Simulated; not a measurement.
Program: an electronic-structure code.

The input (input.yaml):

```yaml
accuracy: low
crystal:
  lattice:
    - [-1.997098, 3.459075, 4.880862]
    - [3.994196, 0.0, 4.880862]
    - [3.994196, 6.91815, 0.0]
  atoms:
    - { symbol: Al, position: [0.00774658, 0.00234128, -0.01905335] }
    - { symbol: Al, position: [0.51514697, 0.17715086, 0.07574151] }
    - { symbol: Al, position: [-0.00474822, 0.34635223, 0.15588893] }
    - { symbol: Ni, position: [0.21694842, 0.95396463, 0.20232078], spin: 0.8 }
    - { symbol: Ni, position: [0.25330138, 0.58656342, 0.02868351], spin: 0.8 }
    - { symbol: Al, position: [0.00067563, 0.01674912, 0.4965639] }
    - { symbol: Al, position: [0.50897379, 0.15052281, 0.59942855] }
    - { symbol: Al, position: [0.00520018, 0.35228179, 0.6550265] }
    - { symbol: Ni, position: [0.23316419, 0.94737808, 0.69335752], spin: 0.8 }
    - { symbol: Ni, position: [0.26810738, 0.56765883, 0.53783249], spin: 0.8 }
    - { symbol: Al, position: [0.52524001, 0.48547303, 0.23707364] }
    - { symbol: Al, position: [0.98967605, 0.64036884, 0.32325411] }
    - { symbol: Al, position: [0.47931896, 0.8503736, 0.40497467] }
    - { symbol: Ni, position: [0.73854628, 0.39117991, 0.47676959], spin: 0.8 }
    - { symbol: Ni, position: [0.7684811, 0.08661067, 0.29050741], spin: 0.8 }
    - { symbol: Al, position: [0.49666209, 0.52604711, 0.7273968] }
    - { symbol: Al, position: [0.97259074, 0.69709891, 0.82738134] }
    - { symbol: Al, position: [0.49623556, 0.85014109, 0.92226018] }
    - { symbol: Ni, position: [0.74858349, 0.40449527, 0.95796662], spin: 0.8 }
    - { symbol: Ni, position: [0.78233824, 0.09203589, 0.77492335], spin: 0.8 }
    - { symbol: H, position: [0.72896139, 0.6134311, 0.79042762] }
magnetization:
  spin_polarized: true
basis:
  ecutwfc: 420.0
kpoints:
  mp_grid: { grid: [3, 3, 2] }
hamiltonian:
  xc: pbe
scf:
  occupations: { method: fermi_dirac, width: 0.05 }
  lower_state_search: "off"
  max_iter: 84
md:
  timestep: 0.75
  n_steps: 25
  ensemble: nvt_langevin
  temperature: 1260.0
  initial_velocities: maxwell_boltzmann
  seed: 688828
  temperature_schedule: [{ n_steps: 500, end_temperature: 100.0 }]
```

Launched with:

```bash
$ dft run input.yaml --threads 4 --pin off --max-ram 10240MiB --backend cpu --events-out ev --progress --plain --runs-dir out
```

Problem. Does this input run?

Solution. The input was rejected before any iteration.

```
Error: invalid value for `md.temperature_schedule`: takes 500 steps (the sum of its n_steps), more than the run's md.n_steps: 25 — raise that, or shorten the schedule
```

Run time: the PBE dynamics run behind this (21 atoms in its input) lasted 0.09 s of wall time on 4 threads of Intel Xeon Platinum 8259CL (Skylake/Cascade Lake), with a peak memory of 0.094 GiB. The host was shared, so the time is rough. The program was a development build.
